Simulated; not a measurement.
# GeH3F (singlet): one geometry, many settings at distance Ge1–F2 = 1.548 Å

What do other methods and options give for GeH3F (singlet) at this geometry, and how long do they take?

Method: the settings change from run to run; program: unnamed code, Gaussian basis.

36 further runs of the same task are left out: 7 for a known fault of the program, 1 for a mislabelled method, 26 that didn't finish, 2 set aside as unsound or not needed.

## 1. The system

The geometry derives from a PBE0/def2-TZVP stationary point (not a proven minimum). One bond is set to the value named and the two fragments are kept rigid. No spin-orbit coupling is included. The filled d shell of Ge may be among the frozen orbitals whatever the setting's name suggests; the logs give the count.

5 atoms, charge 0, spin multiplicity 1.

Atoms are counted from 1 here; the program's logs count them from 0.

Bond lengths: Ge1–F2 1.548 Å, Ge1–H3 1.533 Å, Ge1–H4 1.533 Å, Ge1–H5 1.533 Å. Angles: F2–Ge1–H3 106.2°, F2–Ge1–H4 106.2°, F2–Ge1–H5 106.2°, H3–Ge1–H4 112.5°, H3–Ge1–H5 112.5°, H4–Ge1–H5 112.5°.

## 2. HF/cc-pVDZ

File in.yaml:

```yaml
crystal:
  periodic: [false, false, false]
  atoms:
    - {symbol: Ge, position_ang: [-0.296967, -0.002124, 0.001365]}
    - {symbol: F, position_ang: [1.250977, 0.008948, -0.005750]}
    - {symbol: H, position_ang: [-0.736392, 1.466741, 0.004305]}
    - {symbol: H, position_ang: [-0.714740, -0.741955, 1.277603]}
    - {symbol: H, position_ang: [-0.726471, -0.740362, -1.271898]}
basis:
  gaussian: {orbitals: cc-pVDZ}
magnetization: {spin_polarized: false}
hamiltonian: {xc: hf}
output: {forces: true, orbitals: {seedname: orbitals}}
```

Launch:

```console
> dft run in.yaml --threads 1 --pin off --events-out ev --progress --plain --max-ram 2393MiB
```

The program printed:

```text
Functional definition: HF
  name "HF"
  cite "Fock, Z. Phys. 61, 126 (1930) doi:10.1007/BF01340294"
  parent pbe
  exchange = exact_x
  correlation = 0
587 factors; integrals over basis functions are off by at most 8.8e-4 eV
mean field evaluation 1: about -59224.6921 eV, gradient 2.4e1 eV
mean field evaluation 2: about -59224.6987 eV, gradient 2.4e1 eV
mean field evaluation 4: about -59225.8886 eV, gradient 1.5e0 eV
mean field evaluation 8: about -59225.8972 eV, gradient 1.7e-4 eV
mean field -59225.89722779 eV, -2176.5115783664 hartree, gradient 9.9e-6 eV, S^2 0.000000; 0 other end points of the search recorded, 0 dependent functions left out
the calculation of the forces begins
reference -59225.89722779 eV, -2176.5115783664 hartree; 22, 22 occupied and 34, 34 virtual orbitals, 587 factors
Total energy: -59225.89722779 eV, -2176.5115783664 hartree
Atom 0 at    -0.296967    -0.002124     0.001365 Å, force    -9.778310    -0.069945     0.044948 eV/Å
Atom 1 at     1.250977     0.008948    -0.005750 Å, force    10.383463     0.074271    -0.047730 eV/Å
Atom 2 at    -0.736392     1.466741     0.004305 Å, force    -0.201538    -0.026413     0.000911 eV/Å
Atom 3 at    -0.714740    -0.741955     1.277603 Å, force    -0.201907     0.011057    -0.020691 eV/Å
Atom 4 at    -0.726471    -0.740362    -1.271898 Å, force    -0.201708     0.011030     0.022562 eV/Å
Dipole moment:    -0.321016    -0.002296     0.001476 e Å
```

It took 0.54 s on 1 thread of Intel Xeon 6975P-C, shared host.

## 3. BCCD(T) on RHF/6-31G

Edit in.yaml of step 2 so:

```diff
@@ -9,5 +9,6 @@
 basis:
-  gaussian: {orbitals: cc-pVDZ}
+  gaussian: {orbitals: 6-31G}
 magnetization: {spin_polarized: false}
-hamiltonian: {xc: hf}
-output: {forces: true, orbitals: {seedname: orbitals}}
+correlation: {method: bccd_t, electrons: outside_noble_gas, diis_vectors: 12}
+accuracy: high
+output: {forces: true}
```

Launched as before.

The program printed, cut to the lines that bear on the results:

```text
Functional definition: HF
  name "HF"
  cite "Fock, Z. Phys. 61, 126 (1930) doi:10.1007/BF01340294"
  parent pbe
[...]
830 factors; integrals over basis functions are off by at most 4.3e-9 eV
[...]
mean field -59216.36835270 eV, -2176.1613986655 hartree, gradient 2.7e-8 eV, S^2 0.000000; 1 other end points of the search recorded, 0 dependent functions left out
15 core orbitals not correlated: weight in the atoms' cores, before any rotation towards them, 0.723 or more for the frozen orbitals, at most 0.271 for the correlated occupied ones
reference -59216.36835270 eV, -2176.1613986655 hartree; 7, 7 occupied and 22, 22 virtual orbitals, 830 factors
second order -4.83927280 eV of doubles, -0.00000000 eV of singles
cycle   1  -5.00718170 eV  change   -1.7e-1 eV  update   6.5e-2
[...]
cycle  18  -5.24857603 eV  change  -7.8e-10 eV  update  5.3e-10
perturbative correction -0.07757708 eV, -0.0028509050 hartree
[...]
Total energy: -59221.69450580 eV, -2176.3571311819 hartree
Atom 0 at    -0.296967    -0.002124     0.001365 Å, force   -10.362528    -0.074123     0.047633 eV/Å
Atom 1 at     1.250977     0.008948    -0.005750 Å, force    11.511004     0.082336    -0.052913 eV/Å
Atom 2 at    -0.736392     1.466741     0.004305 Å, force    -0.385687     0.397528     0.002023 eV/Å
Atom 3 at    -0.714740    -0.741955     1.277603 Å, force    -0.379800    -0.203087     0.348273 eV/Å
Atom 4 at    -0.726471    -0.740362    -1.271898 Å, force    -0.382990    -0.202654    -0.345017 eV/Å
Dipole moment:    -0.431123    -0.003083     0.001982 e Å
```

It took 1.8 s on 1 thread of Intel Xeon 6975P-C, shared host.

From the report: correlation -5.3262 eV; largest double amplitude 0.04.

## 4. CCSDT on RHF/6-31G

Edit in.yaml of step 3 so:

```diff
@@ -11,4 +11,4 @@
 magnetization: {spin_polarized: false}
-correlation: {method: bccd_t, electrons: outside_noble_gas, diis_vectors: 12}
+correlation: {method: ccsdt, electrons: outside_noble_gas, diis_vectors: 2}
 accuracy: high
-output: {forces: true}
+scf: {omitted_lower_state_checks: [cluster_reference]}
```

Launched as before.

The program printed, cut to the lines that bear on the results:

```text
Functional definition: HF
  name "HF"
  cite "Fock, Z. Phys. 61, 126 (1930) doi:10.1007/BF01340294"
  parent pbe
[...]
830 factors; integrals over basis functions are off by at most 4.3e-9 eV
[...]
mean field -59216.36835270 eV, -2176.1613986655 hartree, gradient 2.7e-8 eV, S^2 0.000000; 0 other end points of the search recorded, 0 dependent functions left out
15 core orbitals not correlated: weight in the atoms' cores, before any rotation towards them, 0.723 or more for the frozen orbitals, at most 0.271 for the correlated occupied ones
reference -59216.36835270 eV, -2176.1613986655 hartree; 7, 7 occupied and 22, 22 virtual orbitals, 830 factors
second order -4.83927280 eV of doubles, -0.00000000 eV of singles
cycle   1  -5.01332203 eV  change   -1.7e-1 eV  update   6.9e-2
[...]
cycle  26  -5.33253620 eV  change   7.7e-10 eV  update   1.4e-9
Total energy: -59221.70088889 eV, -2176.3573657562 hartree
Checks for a lower state left out: cluster_reference
```

It took 2.3 s on 1 thread of Intel Xeon 6975P-C, shared host.

From the report: correlation -5.3325 eV; T1 0.009; largest double amplitude 0.04.

## 5. MP2 on UHF/def2-SVP

Edit in.yaml of step 4 so:

```diff
@@ -9,6 +9,6 @@
 basis:
-  gaussian: {orbitals: 6-31G}
-magnetization: {spin_polarized: false}
-correlation: {method: ccsdt, electrons: outside_noble_gas, diis_vectors: 2}
-accuracy: high
-scf: {omitted_lower_state_checks: [cluster_reference]}
+  gaussian: {orbitals: def2-SVP}
+magnetization: {spin_polarized: true, initial_magnetization: 0}
+correlation: {method: mp2, electrons: valence}
+scf: {lower_state_search: off}
+output: {forces: true}
```

Launched as before.

The program printed, cut to the lines that bear on the results:

```text
Functional definition: HF
  name "HF"
  cite "Fock, Z. Phys. 61, 126 (1930) doi:10.1007/BF01340294"
  parent pbe
[...]
595 factors; integrals over basis functions are off by at most 1.3e-3 eV
[...]
mean field -59217.46737600 eV, -2176.2017870269 hartree, gradient 2.9e-6 eV, S^2 0.000000; 0 other end points of the search recorded, 0 dependent functions left out
10 core orbitals not correlated: weight in the atoms' cores, before any rotation towards them, 1.000 or more for the frozen orbitals, at most 0.000 for the correlated occupied ones
reference -59217.46737600 eV, -2176.2017870269 hartree; 12, 12 occupied and 39, 39 virtual orbitals, 595 factors
second order -11.45362103 eV of doubles, -0.00000000 eV of singles
[...]
Total energy: -59228.92099703 eV, -2176.6226998362 hartree
Atom 0 at    -0.296967    -0.002124     0.001365 Å, force    -9.509960    -0.068026     0.043714 eV/Å
Atom 1 at     1.250977     0.008948    -0.005750 Å, force    10.071794     0.072042    -0.046297 eV/Å
Atom 2 at    -0.736392     1.466741     0.004305 Å, force    -0.186178    -0.155161     0.000760 eV/Å
Atom 3 at    -0.714740    -0.741955     1.277603 Å, force    -0.188441     0.075655    -0.132305 eV/Å
Atom 4 at    -0.726471    -0.740362    -1.271898 Å, force    -0.187215     0.075489     0.134128 eV/Å
Dipole moment:    -0.262259    -0.001876     0.001206 e Å
Checks for a lower state left out: starts, cluster_reference, orbital_swaps, neighbouring_geometries, increment
```

Wall time 0.93 s (1 thread of Intel Xeon 6975P-C, shared host).

From the report: ⟨S²⟩ of the determinant 0.000 (pure singlet: 0.00).

## 6. BCCD/6-31G

Edit in.yaml of step 5 so:

```diff
@@ -9,5 +9,6 @@
 basis:
-  gaussian: {orbitals: def2-SVP}
-magnetization: {spin_polarized: true, initial_magnetization: 0}
-correlation: {method: mp2, electrons: valence}
+  gaussian: {orbitals: 6-31G}
+magnetization: {spin_polarized: false}
+hamiltonian: {xc: {name: B3LYP}}
+correlation: {method: bccd, electrons: all}
 scf: {lower_state_search: off}
```

Launched as before.

The program printed, cut to the lines that bear on the results:

```text
Functional definition: B3LYP
  name "B3LYP"
  cite "Stephens, Devlin, Chabalowski & Frisch, J. Phys. Chem. 98, 11623 (1994) doi:10.1021/j100096a001"
  cite "Becke, Phys. Rev. A 38, 3098 (1988) doi:10.1103/PhysRevA.38.3098"
  cite "Lee, Yang & Parr, Phys. Rev. B 37, 785 (1988) doi:10.1103/PhysRevB.37.785"
  cite "Vosko, Wilk & Nusair, Can. J. Phys. 58, 1200 (1980) doi:10.1139/p80-159"
[...]
426 factors; integrals over basis functions are off by at most 4.1e-4 eV
[...]
mean field -59274.44884882 eV, -2178.2958175297 hartree, gradient 1.7e-6 eV, S^2 0.000000; 0 other end points of the search recorded, 0 dependent functions left out
reference -59215.88279532 eV, -2176.1435547609 hartree; 22, 22 occupied and 22, 22 virtual orbitals, 426 factors
second order -10.98723671 eV of doubles, -0.43072555 eV of singles
cycle   1  -10.44902299 eV  change    9.5e-1 eV  update   8.1e-2
[...]
cycle   8  -10.88645825 eV  change    3.1e-5 eV  update   1.0e-5
[...]
Total energy: -59226.76925357 eV, -2176.5436247225 hartree
Atom 0 at    -0.296967    -0.002124     0.001365 Å, force   -10.506807    -0.075155     0.048297 eV/Å
Atom 1 at     1.250977     0.008948    -0.005750 Å, force    11.533006     0.082494    -0.053014 eV/Å
Atom 2 at    -0.736392     1.466741     0.004305 Å, force    -0.344354     0.317610     0.001783 eV/Å
Atom 3 at    -0.714740    -0.741955     1.277603 Å, force    -0.339647    -0.162647     0.278647 eV/Å
Atom 4 at    -0.726471    -0.740362    -1.271898 Å, force    -0.342198    -0.162301    -0.275713 eV/Å
Dipole moment:    -0.438601    -0.003137     0.002016 e Å
Checks for a lower state left out: starts, cluster_reference, orbital_swaps, neighbouring_geometries, increment
```

Wall time 2.9 s (1 thread of Intel Xeon 6975P-C, shared host).

From the report: correlation -10.8865 eV; largest double amplitude 0.04.

## 7. CCSD(T)/def2-SVPD

Edit in.yaml of step 6 so:

```diff
@@ -9,7 +9,7 @@
 basis:
-  gaussian: {orbitals: 6-31G}
+  gaussian: {orbitals: def2-SVPD}
 magnetization: {spin_polarized: false}
-hamiltonian: {xc: {name: B3LYP}}
-correlation: {method: bccd, electrons: all}
-scf: {lower_state_search: off}
-output: {forces: true}
+hamiltonian: {xc: {name: B3LYP}, pseudopotentials: {relativity: none}}
+correlation: {method: ccsd_t, electrons: outside_noble_gas}
+accuracy: high
+scf: {omitted_lower_state_checks: [cluster_reference]}
```

Launched as before.

The program printed, cut to the lines that bear on the results:

```text
Functional definition: B3LYP
  name "B3LYP"
  cite "Stephens, Devlin, Chabalowski & Frisch, J. Phys. Chem. 98, 11623 (1994) doi:10.1021/j100096a001"
  cite "Becke, Phys. Rev. A 38, 3098 (1988) doi:10.1103/PhysRevA.38.3098"
  cite "Lee, Yang & Parr, Phys. Rev. B 37, 785 (1988) doi:10.1103/PhysRevB.37.785"
  cite "Vosko, Wilk & Nusair, Can. J. Phys. 58, 1200 (1980) doi:10.1139/p80-159"
[...]
1669 factors; integrals over basis functions are off by at most 4.6e-9 eV
[...]
mean field -59275.97971710 eV, -2178.3520759012 hartree, gradient 7.4e-8 eV, S^2 0.000000; 0 other end points of the search recorded, 0 dependent functions left out
15 core orbitals not correlated: weight in the atoms' cores, before any rotation towards them, 0.789 or more for the frozen orbitals, at most 0.207 for the correlated occupied ones
reference -59217.10449888 eV, -2176.1884515386 hartree; 7, 7 occupied and 63, 63 virtual orbitals, 1669 factors
second order -8.52010292 eV of doubles, -0.32566842 eV of singles
cycle   1  -8.88523126 eV  change   -4.6e-2 eV  update   8.0e-2
[...]
cycle  19  -9.20384571 eV  change   -1.2e-9 eV  update  8.7e-10
perturbative correction -0.19820756 eV, -0.0072839935 hartree
Total energy: -59226.50655214 eV, -2176.5339706232 hartree
Checks for a lower state left out: cluster_reference
```

It took 5.5 s on 1 thread of Intel Xeon 6975P-C, shared host; peak memory 0.38 GiB.

From the report: correlation -9.4021 eV; T1 0.015; largest double amplitude 0.02. The orbitals are Kohn-Sham ones, so correlation energy and T1 don't compare with those on Hartree-Fock orbitals.

## 8. The runs in one table

Where basis and cores are those of an earlier RCCSDT(Q)/cc-pVDZ run (-59234.5113 eV), and the state is the same kind, the miss against it is given.

```
                                level         correlated  functions  energy (eV)  from RCCSDT(Q) (meV)    time
                           HF/cc-pVDZ                            56  -59225.8972                8614.0  0.54 s
                 BCCD(T) on RHF/6-31G  outside noble gas         44  -59221.6945                         1.8 s
                   CCSDT on RHF/6-31G  outside noble gas         44  -59221.7009                         2.3 s
                  MP2 on UHF/def2-SVP            valence         61  -59228.9210                        0.93 s
       BCCD/6-31G (on B3LYP orbitals)                all         44  -59226.7693                         2.9 s
CCSD(T)/def2-SVPD (on B3LYP orbitals)  outside noble gas         85  -59226.5066                         5.5 s
```

## 9. Outcome

| quantity | value |
| --- | --- |
| runs | 6 |
| quickest | HF/cc-pVDZ, 0.54 s |
| slowest | CCSD(T)/def2-SVPD (on B3LYP orbitals), 5.5 s |

In words: Total energies in different bases, with other cores or another treatment of relativity can't be set against each other. CCSD(T)/def2-SVPD (on B3LYP orbitals) took 10 times as long as HF/cc-pVDZ; the jobs differ in more than the method. Hartree-Fock, CASSCF and CASCI lack dynamic correlation by design.
